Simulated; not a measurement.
# C8H16: one molecule under many settings, part 2 of 2

Gaussian basis; the settings change from run to run. Earlier steps stand in the parts before.

## (6) B3LYP/cc-pVDZ

This run has finite nuclei.

The input, in.yaml:

```yaml
crystal:
  periodic: [false, false, false]
  atoms:
    - {symbol: C, position_ang: [2.603218, 0.971319, -0.143788]}
    - {symbol: C, position_ang: [1.560138, 0.092935, 0.526084]}
    - {symbol: C, position_ang: [0.602441, -0.596004, -0.446750]}
    - {symbol: C, position_ang: [-0.245372, 0.381019, -1.264602]}
    - {symbol: C, position_ang: [-1.302012, 1.085691, -0.423522]}
    - {symbol: C, position_ang: [-2.197759, 0.080127, 0.287312]}
    - {symbol: C, position_ang: [-1.380114, -0.899541, 1.118086]}
    - {symbol: C, position_ang: [-0.315439, -1.587182, 0.271635]}
    - {symbol: H, position_ang: [3.164932, 0.410692, -0.896979]}
    - {symbol: H, position_ang: [2.152866, 1.832508, -0.642674]}
    - {symbol: H, position_ang: [3.319860, 1.356901, 0.585090]}
    - {symbol: H, position_ang: [1.000733, 0.688085, 1.254652]}
    - {symbol: H, position_ang: [2.067232, -0.686219, 1.106721]}
    - {symbol: H, position_ang: [1.224828, -1.165423, -1.149593]}
    - {symbol: H, position_ang: [-0.749902, -0.182877, -2.058837]}
    - {symbol: H, position_ang: [0.391091, 1.112510, -1.770137]}
    - {symbol: H, position_ang: [-0.819410, 1.731879, 0.319195]}
    - {symbol: H, position_ang: [-1.901811, 1.745991, -1.057167]}
    - {symbol: H, position_ang: [-2.929292, 0.596411, 0.916316]}
    - {symbol: H, position_ang: [-2.771069, -0.479005, -0.463507]}
    - {symbol: H, position_ang: [-0.907309, -0.364246, 1.949421]}
    - {symbol: H, position_ang: [-2.034731, -1.649615, 1.572199]}
    - {symbol: H, position_ang: [0.282018, -2.264939, 0.890554]}
    - {symbol: H, position_ang: [-0.815126, -2.211008, -0.479749]}
basis:
  gaussian: {orbitals: cc-pVDZ, nuclear_model: gaussian}
hamiltonian: {xc: {name: B3LYP}}
output: {forces: true}
```

On the command line:

```bash
$ dft run in.yaml --threads 4 --pin off --events-out ev --progress --plain --max-ram 66560MiB --backend cpu
```

What it wrote, shortened:

```text
Functional definition: B3LYP
  name "B3LYP"
  cite "Stephens, Devlin, Chabalowski & Frisch, J. Phys. Chem. 98, 11623 (1994) doi:10.1021/j100096a001"
  cite "Becke, Phys. Rev. A 38, 3098 (1988) doi:10.1103/PhysRevA.38.3098"
  cite "Lee, Yang & Parr, Phys. Rev. B 37, 785 (1988) doi:10.1103/PhysRevB.37.785"
  cite "Vosko, Wilk & Nusair, Can. J. Phys. 58, 1200 (1980) doi:10.1139/p80-159"
[...]
1736 factors; integrals over basis functions are off by at most 7.7e-4 eV
[...]
mean field -8558.22981208 eV, -314.5091446173 hartree, gradient 4.2e-5 eV, S^2 0.000000; 0 other end points of the search recorded, 0 dependent functions left out
[...]
reference -8558.23008526 eV, -314.5091546565 hartree; 32, 32 occupied and 160, 160 virtual orbitals, 1736 factors
Total energy: -8558.23008526 eV, -314.5091546565 hartree
[...]
Atom 14 at    -0.749902    -0.182877    -2.058837 Å, force    -0.130742    -0.138075    -0.236396 eV/Å
Atom 15 at     0.391091     1.112510    -1.770137 Å, force     0.157142     0.198312    -0.160310 eV/Å
Atom 16 at    -0.819410     1.731879     0.319195 Å, force     0.117395     0.201054     0.198260 eV/Å
Atom 17 at    -1.901811     1.745991    -1.057167 Å, force    -0.172332     0.204625    -0.173724 eV/Å
Atom 18 at    -2.929292     0.596411     0.916316 Å, force    -0.225163     0.142738     0.172757 eV/Å
Atom 19 at    -2.771069    -0.479005    -0.463507 Å, force    -0.182108    -0.152179    -0.204764 eV/Å
Atom 20 at    -0.907309    -0.364246     1.949421 Å, force     0.115349     0.138304     0.250148 eV/Å
Atom 21 at    -2.034731    -1.649615     1.572199 Å, force    -0.186675    -0.210653     0.147543 eV/Å
Atom 22 at     0.282018    -2.264939     0.890554 Å, force     0.151428    -0.208104     0.162626 eV/Å
Atom 23 at    -0.815126    -2.211008    -0.479749 Å, force    -0.128945    -0.189204    -0.193320 eV/Å
Dipole moment:     0.001907     0.001920     0.005938 e Å
```

It took 4.2 s on 4 threads of AMD EPYC 7R13, shared host.

Largest force 0.332 eV/Å, dipole 0.03 D.

## (7) B97M-V/6-31++G**

This run has density fitting with def2-universal-jkfit, finite nuclei, relativity set to none.

Edit in.yaml of step 6 so:

```diff
@@ -28,4 +28,4 @@
 basis:
-  gaussian: {orbitals: cc-pVDZ, nuclear_model: gaussian}
-hamiltonian: {xc: {name: B3LYP}}
+  gaussian: {orbitals: "6-31++G**", fitting: {mean_field: def2-universal-jkfit}, nuclear_model: gaussian}
+hamiltonian: {xc: {name: B97M-V}, pseudopotentials: {relativity: none}}
 output: {forces: true}
```

Same command.

What it wrote, shortened:

```text
Functional definition: B97M-V
  name "B97M-V"
  cite "Mardirossian & Head-Gordon, J. Chem. Phys. 142, 074111 (2015) doi:10.1063/1.4907719"
  cite "Becke, J. Chem. Phys. 107, 8554 (1997) doi:10.1063/1.475007"
  cite "Vydrov & Van Voorhis, J. Chem. Phys. 133, 244103 (2010) doi:10.1063/1.3521275"
  # Of w^i u^j: cxij and so on, Table III.
[...]
  gx(w, u) = cx00 + cx01*u + cx02*u^2 + (cx10 + cx11*u)*w
  gss(w, u) = css00 + css02*u^2 + css10*w + (css32*w^3 + css42*w^4)*u^2
  gos(w, u) = cos00 + cos01*u + cos03*u^3 + cos10*w + cos32*w^3*u^2
[...]
      + integral(e_c_pw_mod_opposite_spin*gos(b97_w_opposite, b97_u_opposite)) + vv10(b, c)
888 factors; integrals over basis functions are off by at most 2.0e-1 eV
[...]
mean field -8559.12389999 eV, -314.5420017420 hartree, gradient 3.8e-5 eV, S^2 0.000000; 0 other end points of the search recorded, 0 dependent functions left out
[...]
Atom 14 at    -0.749902    -0.182877    -2.058837 Å, force     0.005876     0.011283     0.009673 eV/Å
Atom 15 at     0.391091     1.112510    -1.770137 Å, force    -0.027107    -0.026211    -0.007280 eV/Å
Atom 16 at    -0.819410     1.731879     0.319195 Å, force    -0.010886    -0.004181    -0.007306 eV/Å
Atom 17 at    -1.901811     1.745991    -1.057167 Å, force     0.028339    -0.009431     0.032205 eV/Å
Atom 18 at    -2.929292     0.596411     0.916316 Å, force     0.011211    -0.026247    -0.032782 eV/Å
Atom 19 at    -2.771069    -0.479005    -0.463507 Å, force     0.010182     0.004833     0.005802 eV/Å
Atom 20 at    -0.907309    -0.364246     1.949421 Å, force    -0.014996    -0.008236    -0.008858 eV/Å
Atom 21 at    -2.034731    -1.649615     1.572199 Å, force     0.030003     0.033248    -0.000060 eV/Å
Atom 22 at     0.282018    -2.264939     0.890554 Å, force    -0.015979     0.002842    -0.023991 eV/Å
Atom 23 at    -0.815126    -2.211008    -0.479749 Å, force     0.003334     0.006344     0.013546 eV/Å
Dipole moment:    -0.002277     0.000530     0.007831 e Å
```

It took 12 s on 4 threads of AMD EPYC 7R13, shared host.

Largest force 0.078 eV/Å, dipole 0.04 D.

## (8) RPBE/6-31++G**

Options: charge +1, multiplicity 2, restricted open-shell orbitals, atoms shaken by 0.03 Å, relativity set to none, high accuracy.

The input, in.yaml:

```yaml
crystal:
  periodic: [false, false, false]
  atoms:
    - {symbol: C, position_ang: [2.599074, 0.938520, -0.120377]}
    - {symbol: C, position_ang: [1.597412, 0.108217, 0.510184]}
    - {symbol: C, position_ang: [0.625095, -0.599747, -0.449498]}
    - {symbol: C, position_ang: [-0.218643, 0.376053, -1.306345]}
    - {symbol: C, position_ang: [-1.308412, 1.026727, -0.444994]}
    - {symbol: C, position_ang: [-2.233798, 0.077048, 0.240656]}
    - {symbol: C, position_ang: [-1.345318, -0.910994, 1.148861]}
    - {symbol: C, position_ang: [-0.313957, -1.628681, 0.281495]}
    - {symbol: H, position_ang: [3.131371, 0.400153, -0.931248]}
    - {symbol: H, position_ang: [2.214165, 1.863331, -0.631240]}
    - {symbol: H, position_ang: [3.321837, 1.355103, 0.545366]}
    - {symbol: H, position_ang: [0.973428, 0.649879, 1.241045]}
    - {symbol: H, position_ang: [2.112973, -0.689468, 1.167169]}
    - {symbol: H, position_ang: [1.172069, -1.152368, -1.151183]}
    - {symbol: H, position_ang: [-0.736646, -0.178297, -2.056836]}
    - {symbol: H, position_ang: [0.372181, 1.127360, -1.775443]}
    - {symbol: H, position_ang: [-0.843835, 1.691882, 0.343086]}
    - {symbol: H, position_ang: [-1.890352, 1.711292, -1.057130]}
    - {symbol: H, position_ang: [-2.935618, 0.593772, 0.912148]}
    - {symbol: H, position_ang: [-2.778856, -0.457284, -0.465321]}
    - {symbol: H, position_ang: [-0.872579, -0.404353, 1.983712]}
    - {symbol: H, position_ang: [-1.992049, -1.569598, 1.574584]}
    - {symbol: H, position_ang: [0.303214, -2.251061, 0.888581]}
    - {symbol: H, position_ang: [-0.852848, -2.148128, -0.495301]}
basis:
  gaussian: {orbitals: "6-31++G**"}
total_charge: 1
magnetization: {spin_polarized: false, initial_magnetization: 1}
hamiltonian: {xc: {name: RPBE}, pseudopotentials: {relativity: none}}
accuracy: high
output: {forces: true}
```

Launched as before.

What it wrote, shortened:

```text
Functional definition: RPBE
  name "RPBE"
  cite "Hammer, Hansen & Nørskov, Phys. Rev. B 59, 7413 (1999) doi:10.1103/PhysRevB.59.7413"
  cite "Perdew, Burke & Ernzerhof, Phys. Rev. Lett. 77, 3865 (1996) doi:10.1103/PhysRevLett.77.3865"
[...]
5631 factors; integrals over basis functions are off by at most 9.3e-9 eV
[...]
mean field -8549.09568626 eV, -314.1734716847 hartree, gradient 2.5e-8 eV, S^2 0.750000; 10 other end points of the search recorded, 0 dependent functions left out
[...]
reference -8549.09569737 eV, -314.1734720932 hartree; 32, 31 occupied and 216, 217 virtual orbitals, 5631 factors
Total energy: -8549.09569737 eV, -314.1734720932 hartree
Atom 0 at     2.599074     0.938520    -0.120377 Å, force     1.176262     1.558110    -2.097209 eV/Å
Atom 1 at     1.597412     0.108217     0.510184 Å, force    -1.269833    -2.158267     1.101510 eV/Å
[...]
Atom 14 at    -0.736646    -0.178297    -2.056836 Å, force    -0.395529    -0.612931    -1.181056 eV/Å
Atom 15 at     0.372181     1.127360    -1.775443 Å, force     1.202263     0.648907    -0.619604 eV/Å
Atom 16 at    -0.843835     1.691882     0.343086 Å, force    -0.161553    -0.411909    -0.534683 eV/Å
Atom 17 at    -1.890352     1.711292    -1.057130 Å, force    -0.595744     0.304745    -0.922568 eV/Å
Atom 18 at    -2.935618     0.593772     0.912148 Å, force    -0.143985    -0.099909     0.269445 eV/Å
Atom 19 at    -2.778856    -0.457284    -0.465321 Å, force    -1.403846    -1.364456    -1.510995 eV/Å
Atom 20 at    -0.872579    -0.404353     1.983712 Å, force     0.343801     0.403268     0.431807 eV/Å
Atom 21 at    -1.992049    -1.569598     1.574584 Å, force    -2.655324    -2.221317     1.510883 eV/Å
Atom 22 at     0.303214    -2.251061     0.888581 Å, force     0.710771    -0.923873     0.764103 eV/Å
Atom 23 at    -0.852848    -2.148128    -0.495301 Å, force    -0.224042    -0.794859    -0.448361 eV/Å
Dipole moment:    -0.130462    -0.028158     0.012526 e Å
```

It took 41 s on 4 threads of AMD EPYC 7R13, shared host; peak memory 2.5 GiB.

Largest force 3.777 eV/Å.

## (9) revPBE0/6-31G*

This run has atoms shaken by 0.08 Å, density fitting with cc-pVTZ-jkfit, a point charge of 0.50 e beside it.

The input, in.yaml:

```yaml
crystal:
  periodic: [false, false, false]
  atoms:
    - {symbol: C, position_ang: [2.480278, 1.029085, -0.310246]}
    - {symbol: C, position_ang: [1.436325, 0.165287, 0.543530]}
    - {symbol: C, position_ang: [0.608977, -0.529090, -0.362122]}
    - {symbol: C, position_ang: [-0.163134, 0.364629, -1.164191]}
    - {symbol: C, position_ang: [-1.339393, 1.146872, -0.446352]}
    - {symbol: C, position_ang: [-2.166072, 0.072847, 0.209520]}
    - {symbol: C, position_ang: [-1.275938, -0.729318, 1.020626]}
    - {symbol: C, position_ang: [-0.282670, -1.493294, 0.206127]}
    - {symbol: H, position_ang: [3.143862, 0.352813, -0.769092]}
    - {symbol: H, position_ang: [2.390546, 1.944167, -0.663207]}
    - {symbol: H, position_ang: [3.458036, 1.470493, 0.659186]}
    - {symbol: H, position_ang: [0.973008, 0.648738, 1.286633]}
    - {symbol: H, position_ang: [2.038070, -0.674895, 1.166966]}
    - {symbol: H, position_ang: [1.340657, -1.152373, -1.044140]}
    - {symbol: H, position_ang: [-0.725105, -0.163068, -2.124432]}
    - {symbol: H, position_ang: [0.430277, 1.004662, -1.652519]}
    - {symbol: H, position_ang: [-0.741661, 1.641371, 0.304758]}
    - {symbol: H, position_ang: [-1.931549, 1.763338, -1.101874]}
    - {symbol: H, position_ang: [-2.870434, 0.530513, 0.927391]}
    - {symbol: H, position_ang: [-2.806979, -0.512499, -0.526729]}
    - {symbol: H, position_ang: [-0.948250, -0.342603, 1.909638]}
    - {symbol: H, position_ang: [-2.042907, -1.608259, 1.517724]}
    - {symbol: H, position_ang: [0.188942, -2.334618, 0.901371]}
    - {symbol: H, position_ang: [-0.585261, -2.158462, -0.498300]}
basis:
  gaussian: {orbitals: "6-31G*", fitting: {mean_field: cc-pVTZ-jkfit}, point_charges: [{charge: 0.50, position_ang: [8.430, 0.414, -0.763]}]}
hamiltonian: {xc: {name: revPBE0}}
output: {forces: true}
```

Launched as before.

What it wrote, shortened:

```text
Functional definition: revPBE0
  name "revPBE0"
  cite "Zhang & Yang, Phys. Rev. Lett. 80, 890 (1998) doi:10.1103/PhysRevLett.80.890"
  cite "Adamo & Barone, J. Chem. Phys. 110, 6158 (1999) doi:10.1063/1.478522"
  cite "Perdew, Burke & Ernzerhof, Phys. Rev. Lett. 77, 3865 (1996) doi:10.1103/PhysRevLett.77.3865"
[...]
1112 factors; integrals over basis functions are off by at most 1.2e-1 eV
[...]
mean field -8549.37542213 eV, -314.1837517885 hartree, gradient 6.7e-5 eV, S^2 0.000000; 0 other end points of the search recorded, 0 dependent functions left out
[...]
reference -8549.37544984 eV, -314.1837528069 hartree; 32, 32 occupied and 120, 120 virtual orbitals, 1112 factors
Total energy: -8549.37544984 eV, -314.1837528069 hartree
Atom 0 at     2.480278     1.029085    -0.310246 Å, force     3.505615    -3.256782     8.286937 eV/Å
[...]
Atom 14 at    -0.725105    -0.163068    -2.124432 Å, force     1.406055     0.606202     2.289165 eV/Å
Atom 15 at     0.430277     1.004662    -1.652519 Å, force     2.489466     3.008934    -1.905298 eV/Å
Atom 16 at    -0.741661     1.641371     0.304758 Å, force    -0.659137     1.262215     0.608857 eV/Å
Atom 17 at    -1.931549     1.763338    -1.101874 Å, force     0.201850     0.668825    -0.336397 eV/Å
Atom 18 at    -2.870434     0.530513     0.927391 Å, force    -0.282690     0.122661    -0.421679 eV/Å
Atom 19 at    -2.806979    -0.512499    -0.526729 Å, force     0.995572     0.494829     0.704022 eV/Å
Atom 20 at    -0.948250    -0.342603     1.909638 Å, force     1.446138     1.723650     2.042801 eV/Å
Atom 21 at    -2.042907    -1.608259     1.517724 Å, force     1.855250     1.941328    -1.108461 eV/Å
Atom 22 at     0.188942    -2.334618     0.901371 Å, force    -0.032224     1.979199    -0.782404 eV/Å
Atom 23 at    -0.585261    -2.158462    -0.498300 Å, force    -2.255747    -1.458773    -2.653761 eV/Å
Dipole moment:    -0.148375     0.006209    -0.031588 e Å
```

It took 2.4 s on 4 threads of AMD EPYC 7R13, shared host.

Largest force 9.569 eV/Å, dipole 0.73 D.

## (10) wB97/cc-pVDZ

Set apart from the defaults: charge +1, multiplicity 2, restricted open-shell orbitals, relativity set to none.

The input, in.yaml:

```yaml
crystal:
  periodic: [false, false, false]
  atoms:
    - {symbol: C, position_ang: [2.603218, 0.971319, -0.143788]}
    - {symbol: C, position_ang: [1.560138, 0.092935, 0.526084]}
    - {symbol: C, position_ang: [0.602441, -0.596004, -0.446750]}
    - {symbol: C, position_ang: [-0.245372, 0.381019, -1.264602]}
    - {symbol: C, position_ang: [-1.302012, 1.085691, -0.423522]}
    - {symbol: C, position_ang: [-2.197759, 0.080127, 0.287312]}
    - {symbol: C, position_ang: [-1.380114, -0.899541, 1.118086]}
    - {symbol: C, position_ang: [-0.315439, -1.587182, 0.271635]}
    - {symbol: H, position_ang: [3.164932, 0.410692, -0.896979]}
    - {symbol: H, position_ang: [2.152866, 1.832508, -0.642674]}
    - {symbol: H, position_ang: [3.319860, 1.356901, 0.585090]}
    - {symbol: H, position_ang: [1.000733, 0.688085, 1.254652]}
    - {symbol: H, position_ang: [2.067232, -0.686219, 1.106721]}
    - {symbol: H, position_ang: [1.224828, -1.165423, -1.149593]}
    - {symbol: H, position_ang: [-0.749902, -0.182877, -2.058837]}
    - {symbol: H, position_ang: [0.391091, 1.112510, -1.770137]}
    - {symbol: H, position_ang: [-0.819410, 1.731879, 0.319195]}
    - {symbol: H, position_ang: [-1.901811, 1.745991, -1.057167]}
    - {symbol: H, position_ang: [-2.929292, 0.596411, 0.916316]}
    - {symbol: H, position_ang: [-2.771069, -0.479005, -0.463507]}
    - {symbol: H, position_ang: [-0.907309, -0.364246, 1.949421]}
    - {symbol: H, position_ang: [-2.034731, -1.649615, 1.572199]}
    - {symbol: H, position_ang: [0.282018, -2.264939, 0.890554]}
    - {symbol: H, position_ang: [-0.815126, -2.211008, -0.479749]}
basis:
  gaussian: {orbitals: cc-pVDZ}
total_charge: 1
magnetization: {spin_polarized: false, initial_magnetization: 1}
hamiltonian: {xc: {name: wB97}, pseudopotentials: {relativity: none}}
```

The command is unchanged.

What it wrote, shortened:

```text
Functional definition: wB97
  name "wB97"
  cite "Chai & Head-Gordon, J. Chem. Phys. 128, 084106 (2008) doi:10.1063/1.2834918"
  cite "Becke, J. Chem. Phys. 107, 8554 (1997) doi:10.1063/1.475007"
[...]
  # The coefficients of nought are those of the uniform gas.
[...]
      + integral(e_c_pw_opposite_spin*poly(b97_u_opposite, 1, cos1, cos2, cos3, cos4))
2368 factors; their error is unknown
784 factors; integrals over basis functions are off by at most 1.6e-5 eV
[...]
mean field -8546.69089910 eV, -314.0850973867 hartree, gradient 8.8e-6 eV, S^2 0.750000; 6 other end points of the search recorded, 0 dependent functions left out
reference -8546.69088767 eV, -314.0850969667 hartree; 32, 31 occupied and 160, 161 virtual orbitals, 2368 factors
Total energy: -8546.69088767 eV, -314.0850969667 hartree
```

Run time: 56 s. Hardware: 4 threads of AMD EPYC 7R13, shared host; peak memory 1.4 GiB.

## (11) The runs in one table

```
              level  charge  multiplicity              geometry  functions  energy (eV)   time
  B3LYP5/def2-TZVPD       0             3                shaken        440    -8547.410   33 s
   wB97/def2-mTZVPP      -1             2               relaxed        232    -8554.438   27 s
CAM-B3LYP/def2-TZVP       0             1  shaken, point charge        344    -8550.658   14 s
    wB97M-V/cc-pVDZ       1             2                shaken        192    -8542.341   49 s
      B3LYP/cc-pVDZ       0             1               relaxed        192    -8558.230  4.2 s
   B97M-V/6-31++G**       0             1               relaxed        248    -8559.124   12 s
     RPBE/6-31++G**       1             2                shaken        248    -8549.096   41 s
     revPBE0/6-31G*       0             1  shaken, point charge        152    -8549.375  2.4 s
       wB97/cc-pVDZ       1             2               relaxed        192    -8546.691   56 s
```

## (12) What came out

This closing draws on all 2 parts.

| quantity | value |
| --- | --- |
| runs | 9 |
| quickest | revPBE0/6-31G*, 2.4 s |
| slowest | wB97/cc-pVDZ, 56 s |
| spread of total energies, same state and geometry | 0.9 eV |
| dipole, same state and geometry | 0.03 to 0.04 D |

In words: wB97/cc-pVDZ took 24 times as long as revPBE0/6-31G*. The jobs differ in tasks and options as well as level. At the PBE0-D4/def2-TZVP geometry and in the same state, runs without warnings or point charges leave forces up to 0.33 eV/Å (B3LYP/cc-pVDZ).
